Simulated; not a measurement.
The system is Cr3As.

```
As Cr
1.0
     0.00000    2.88728    2.88728
     2.88728    0.00000    2.88728
     2.88728    2.88728    0.00000
As Cr
1 3
Direct
  0.00000 0.00000 0.00000
  0.50000 0.50000 0.50000
  0.75000 0.75000 0.75000
  0.25000 0.25000 0.25000
```

The cell comes from a database or a generator and needn't be the stable form of this composition.

```yaml
Program: an electronic-structure code
Task: single point
Functional: PBE
Potentials_or_basis: built-in PAW
Cutoff: "420 eV (not typed: the program's choice for these potentials)"
k_mesh: 8 × 8 × 8
Occupations: fermi-dirac, width 0.05 eV
Spin: collinear spin, ferromagnetic start
Starting_moments: "[0.0, 3.0, 3.0, 3.0] μB"
```

On this cell: pressure 6.3 GPa; largest force zero by symmetry; net moment -0.87 μB per cell; site moments As +0.04; Cr +1.53, -1.17 μB; band gap on the k mesh none (metal or under the smearing width).

The same run follows on a disturbed copy (atoms moved at random, drawn with an rms of 0.05 Å):

```
As Cr
1.0
     0.00000    2.88728    2.88728
     2.88728    0.00000    2.88728
     2.88728    2.88728    0.00000
As Cr
1 3
Direct
  0.99987 0.00086 0.00821
  0.49110 0.50660 0.50088
  0.76001 0.75403 0.73457
  0.25177 0.25469 0.24708
```

**Question.** What does the disturbed cell give?

**Answer.** The energy (extrapolated to zero smearing) moves by +6.2 meV/atom; pressure 6.5 GPa; largest force 0.677 eV/Å; net moment -0.86 μB per cell; site moments As +0.04; Cr +1.49, -1.14, -1.16 μB; band gap on the k mesh none (metal or under the smearing width).

Forces in eV/Å, atoms in the order of the input:
```
As  -0.431 -0.321  0.334
Cr  -0.017 -0.035  0.000
Cr   0.508  0.280 -0.348
Cr  -0.060  0.076  0.014
```

Stress tensor (GPa, compression positive):
```
 6.40  0.26  0.05
 0.26  6.61 -0.25
 0.05 -0.25  6.50
```

Caveats: the starting moments weren't kept.

Of two timed runs behind this (PBE single point; inputs of 4 atoms), the shorter took 12 s of wall time and the longer 2 min, on 2 threads of Arm Neoverse V1. Launch command: `dft run input.yaml --threads 2 --pin off --max-ram 5120MiB --backend cpu --events-out ev --progress --plain --runs-dir out`. The hosts were shared with other jobs. The program was a development build.
